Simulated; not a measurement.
# BaO: stress in a strained cell

BaO is deformed so: zz strain of -3 %. What stress and forces result, by LAPW, PAW and all-electron datasets made for the crystal?

Method: DFT LDA, scalar-relativistic.

### Step 1. Starting point

Symmetry: Fm-3m, No. 225, cubic system. Conventional cell: a = 5.500 Å, b = 5.500 Å, c = 5.500 Å, α = 90.00°, β = 90.00°, γ = 90.00°. Ba (site symmetry m-3m) is surrounded by 6 O at 2.75 Å. O (site symmetry m-3m) is surrounded by 6 Ba at 2.75 Å.

Coordinates:

```cif
data_structure
_symmetry_space_group_name_H-M 'P 1'
_symmetry_Int_Tables_number 1
_cell_length_a 3.8891
_cell_length_b 3.8891
_cell_length_c 3.8891
_cell_angle_alpha 60.000
_cell_angle_beta 60.000
_cell_angle_gamma 60.000
_cell_volume 41.59
loop_
_atom_site_label
_atom_site_type_symbol
_atom_site_fract_x
_atom_site_fract_y
_atom_site_fract_z
_atom_site_occupancy
Ba1 Ba 0.00000 0.00000 0.00000 1
O1 O 0.50000 0.50000 0.50000 1
```

Atoms are numbered in the order of the input: Ba1, O2.

### Step 2. After the deformation

Space group Fm-3m before, I4/mmm after.

### Step 3. All-electron LAPW

Contents of input.yaml:

```yaml
crystal:
  lattice:
    - [0.0, 2.75, 2.6675]
    - [2.75, 0.0, 2.6675]
    - [2.75, 2.75, 0.0]
  atoms:
    - { symbol: Ba, position: [0.0, 0.0, 0.0] }
    - { symbol: O, position: [0.5, 0.5, 0.5] }
kpoints:
  mp_grid: { grid: [8, 8, 8] }
  band_path:
    path:
      - [0.0, 0.0, 0.0]
      - [0.0, 0.5, 0.5]
      - [0.25, 0.75, 0.5]
      - [0.0, 0.5, 0.0]
      - [0.0, 0.0, 0.0]
      - [0.5, 0.5, 0.0]
      - [0.3828515251, 0.6171484749, 0.0]
      - [-0.3828515251, 0.3828515251, 0.0]
      - [0.0, 0.0, 0.0]
    npoints: 5
scf:
  occupations: { method: fermi_dirac, width: 0.02 }
hamiltonian:
  xc: lda
  pseudopotentials: { kind: all_electron, lapw: { basis_error: 0.0005 } }
output:
  forces: true
  stress: true
  eigenvalues: true
```

Command:

```bash
> dft run input.yaml --threads 1 --pin off --max-ram 3072MiB --backend cpu --events-out ev --progress --plain --runs-dir out
```

What it wrote, cut to the lines that bear on the results:

```text
LAPW: plane waves up to 7.759 Å⁻¹, error target 5.0e-4 eV per atom; small_component_spin mean_spin; O in spheres of 1.245 Å, 6 of its electrons in bands, Dirac shells []; Ba in spheres of 1.422 Å, 28 of its electrons in bands, Dirac shells []
[...]
Pseudopotentials: kind: all_electron
Pseudopotential: Ba, LAPW, valence charge 28, Koelling and Harmon's equation, gaussian nucleus
Pseudopotential: O, LAPW, valence charge 6, Koelling and Harmon's equation, gaussian nucleus
Functional definition: SPW92
[...]
Crystal: 2 atoms, lattice volume = 40.346 Å³
Basis set: ecut = 229.39286199607764 eV, 323 PW (Γ), exchange–correlation at level 2
Bands: 21, of which v1, the nominal top of the filled ones, is band 17 counted from 1 (16 counted from 0)
Symmetry: 16 space group operations
Space group: I4/mmm (ITA 139), of the structure as read, at distance tolerance 3.4e-5 Å
k-points: 59 of 512
[...]
SCF iter   1: F=—  HF=-223243.983037 eV  |F-HF|=—  |Δ(HF+E_count)|=         —  Δρ=6.79e-2  dr2=3.20e0  ethr=9.42e-3  ⟨swp⟩=2.0  Hψ=8477  notcnv=0
[...]
the basis was enlarged: its passes take 195.2 KiB over the memory plan, 1 of 1 planned eigensolver slots
[...]
SCF iter   9: F=-223241.513693 eV  HF=-223241.513693 eV  |F-HF|=2.53e-9  |Δ(HF+E_count)|=   9.42e-8  Δρ=1.67e-6  dr2=1.87e-9  ethr=5.20e-10  ⟨swp⟩=3.0  Hψ=4113  notcnv=0
[...]
NSCF: frozen V_eff on 41 k-points
SCF converged after 9 iterations
Free energy (F): -223241.513693 eV
[...]
E sigma→0 (E₀):  -223241.513693 eV
Fermi energy:    12.716617 eV
[...]
--- Forces (eV/Å), atoms counted from 1 ---
  atom   1  Ba     0.00000000     0.00000000     0.00000000
  atom   2  O      0.00000000     0.00000000    -0.00000000
[...]
--- Stress (GPa, compression-positive) ---
       -1.350150       0.000000       0.000000
        0.000000      -1.350150       0.000000
        0.000000       0.000000       1.749479
  P = ⅓ Tr σ = -0.3169 GPa (-3.169 kbar)
--- Band table (eV; the first three rows and the last of 59) ---
  k-point 0: bands = ["-222.5898", "-159.9786", "-159.9786", "-159.9693", "-69.1244", "-69.1177", "-69.1177", "-69.1137", "-69.1036", "-13.9434", "-3.0501", "1.7036", "1.7241", "1.7241", "11.1407", "11.1407", "11.3193", "15.3684", "16.3900", "16.3900", "16.6228"]
[...]
```

It took 11 s on 1 thread of Intel Xeon Platinum 8488C (Sapphire Rapids), shared host; peak memory 0.36 GiB.

Result: pressure -0.32 GPa; gap 1.50 eV, direct at M.

### Step 4. PAW on the default files

Contents of input.yaml:

```yaml
crystal:
  lattice:
    - [0.0, 2.75, 2.6675]
    - [2.75, 0.0, 2.6675]
    - [2.75, 2.75, 0.0]
  atoms:
    - { symbol: Ba, position: [0.0, 0.0, 0.0] }
    - { symbol: O, position: [0.5, 0.5, 0.5] }
kpoints:
  mp_grid: { grid: [8, 8, 8] }
scf:
  occupations: { method: fermi_dirac, width: 0.02 }
hamiltonian:
  xc: lda
  pseudopotentials: { kind: paw }
output:
  forces: true
  stress: true
  eigenvalues: true
  efg: { contact_densities: true }
```

Command:

```bash
> dft run input.yaml --threads 1 --pin off --max-ram 3072MiB --backend cpu --events-out ev --progress --plain --runs-dir out
```

What it wrote, cut to the lines that bear on the results:

```text
Ba: output.efg is read without spin–orbit coupling, which moves field gradients at and beside such atoms by some per cent and up to a factor of two; PAW files take it under magnetization.noncollinear and magnetization.spin_orbit
[...]
Pseudopotentials: kind: paw
Pseudopotential: Ba, paw, valence charge 10, recommended cutoff 420 eV (normal)
Pseudopotential: O, paw, valence charge 6, recommended cutoff 420 eV (normal)
Functional definition: SPW92
[...]
Crystal: 2 atoms, lattice volume = 40.346 Å³
Basis set: ecut = 420 eV, 797 PW (Γ)
Bands: 12, of which v1, the nominal top of the filled ones, is band 8 counted from 1 (7 counted from 0)
Symmetry: 16 space group operations
Space group: I4/mmm (ITA 139), of the structure as read, at distance tolerance 3.4e-5 Å
k-points: 59 of 512
[...]
Fermi energy:    9.822617 eV
[...]
--- Forces (eV/Å), atoms counted from 1 ---
  atom   1  Ba    -0.00000000     0.00000000     0.00000000
  atom   2  O      0.00000000     0.00000000     0.00000000
[...]
--- Stress (GPa, compression-positive) ---
       -1.364981       0.000000       0.000000
        0.000000      -1.364981       0.000000
        0.000000       0.000000       1.726518
  P = ⅓ Tr σ = -0.3345 GPa (-3.345 kbar)
--- PAW observables at the nuclei: V_zz in 10²¹ V/m², potentials from the cell's mean, atoms counted from 1 ---
  atom   1  Ba V_zz =    -4.994643   η = 0.0000   by run symmetry: allowed
            electrostatic potential = -9627.176411 V   contact ρ = 2057500.013927 e/Å³
  atom   2  O  V_zz =    -1.233491   η = 0.0000   by run symmetry: allowed
            electrostatic potential = -627.907059 V   contact ρ = 2126.017533 e/Å³
--- Band table (eV; the first three rows and the last of 59) ---
  k-point 0: bands = ["-16.8374", "-5.9450", "-1.1900", "-1.1699", "-1.1699", "8.2466", "8.2466", "8.4257", "12.4732", "13.4970", "13.4970", "13.7295"]
[...]
```

It took 3.2 s on 1 thread of Intel Xeon Platinum 8488C (Sapphire Rapids), shared host; peak memory 0.42 GiB.

Result: pressure -0.33 GPa; gap on the k mesh 1.50 eV; Vzz Ba1 -4.99 (η = 0.00), O2 -1.23 (η = 0.00) (10²¹ V/m²).

### Step 5. Datasets made for this crystal

input.yaml: that of step 4 with these lines changed.

```diff
@@ -14,3 +14,3 @@
   xc: lda
-  pseudopotentials: { kind: paw }
+  pseudopotentials: { kind: all_electron, datasets: crystal }
 output:
```

Command:

```bash
> dft run input.yaml --threads 1 --pin off --max-ram 3072MiB --backend cpu --events-out ev --progress --plain --runs-dir out
```

What it wrote, cut to the lines that bear on the results:

```text
[...]
Ba: output.efg is read without spin–orbit coupling, which moves field gradients at and beside such atoms by some per cent and up to a factor of two; PAW files take it under magnetization.noncollinear and magnetization.spin_orbit
[...]
Pseudopotentials: kind: all_electron
Pseudopotential: Ba, paw, valence charge 10, recommended cutoff 360 eV (normal), Koelling and Harmon's equation, gaussian nucleus
Pseudopotential: O, paw, valence charge 6, recommended cutoff 360 eV (normal), Koelling and Harmon's equation, gaussian nucleus
Functional definition: SPW92
[...]
Crystal: 2 atoms, lattice volume = 40.346 Å³
Basis set: ecut = 360 eV, 629 PW (Γ)
Bands: 12, of which v1, the nominal top of the filled ones, is band 8 counted from 1 (7 counted from 0)
Symmetry: 16 space group operations
Space group: I4/mmm (ITA 139), of the structure as read, at distance tolerance 3.4e-5 Å
[...]
--- Forces (eV/Å), atoms counted from 1 ---
  atom   1  Ba    -0.00000000     0.00000000     0.00000000
  atom   2  O      0.00000000     0.00000000    -0.00000000
[...]
--- Stress (GPa, compression-positive) ---
       -1.351206       0.000000       0.000000
        0.000000      -1.351206       0.000000
        0.000000       0.000000       1.747946
  P = ⅓ Tr σ = -0.3182 GPa (-3.182 kbar)
--- PAW observables at the nuclei: V_zz in 10²¹ V/m², potentials from the cell's mean, atoms counted from 1 ---
  atom   1  Ba V_zz =    -5.065850   η = 0.0000   by run symmetry: allowed
            electrostatic potential = -9622.128928 V   contact ρ = 2057085.488005 e/Å³
  atom   2  O  V_zz =    -1.226256   η = 0.0000   by run symmetry: allowed
            electrostatic potential = -625.904575 V   contact ρ = 2126.535047 e/Å³
--- Band table (eV; the first three rows and the last of 59) ---
  k-point 0: bands = ["-13.9432", "-3.0500", "1.7036", "1.7242", "1.7242", "11.1407", "11.1407", "11.3192", "15.3685", "16.3900"]
[...]
```

Wall time 8 s (1 thread of Intel Xeon Platinum 8488C (Sapphire Rapids), shared host); peak memory 0.54 GiB.

Result: pressure -0.32 GPa; gap on the k mesh 1.50 eV; Vzz Ba1 -5.07 (η = 0.00), O2 -1.23 (η = 0.00) (10²¹ V/m²).

### Step 6. Side by side

Stress (GPa, compression positive):

```csv
method,xx,yy,zz,yz,xz,xy
LAPW,-1.35,-1.35,1.75,0.00,0.00,0.00
PAW,-1.36,-1.36,1.73,0.00,0.00,0.00
crystal datasets,-1.35,-1.35,1.75,0.00,0.00,0.00
```

| method | pressure (GPa) | gap on the k mesh (eV) | Vzz Ba1 (10²¹ V/m²) | Vzz O2 (10²¹ V/m²) | SCF cycles, all passes |
| --- | --- | --- | --- | --- | --- |
| LAPW | -0.32 | 1.50 | – | – | 9 |
| PAW | -0.33 | 1.50 | -4.99 | -1.23 | 6 |
| crystal datasets | -0.32 | 1.50 | -5.07 | -1.23 | 12 |

### Step 7. Results

| quantity | value |
| --- | --- |
| pressure | LAPW -0.32, PAW -0.33, crystal datasets -0.32 GPa |
| largest shear or deviatoric stress (LAPW) | 2.07 GPa |

**Reading.** The largest part of the stress beyond the pressure is 2.07 GPa in size, in the zz component; the atoms are carried along and not relaxed. No run of the undeformed cell stands beside it, so the pressure holds what the given cell had before the change. PAW: stress within 0.02 GPa of LAPW. Crystal datasets: stress within 0.01 GPa of LAPW. Spin-orbit coupling is left out, though the cell holds Ba; in elements this heavy it can shift bands and gaps by tenths of an eV.

The gaps are Kohn-Sham values of a semilocal functional, not quasiparticle or optical gaps. Such gaps usually fall short of the measured ones.
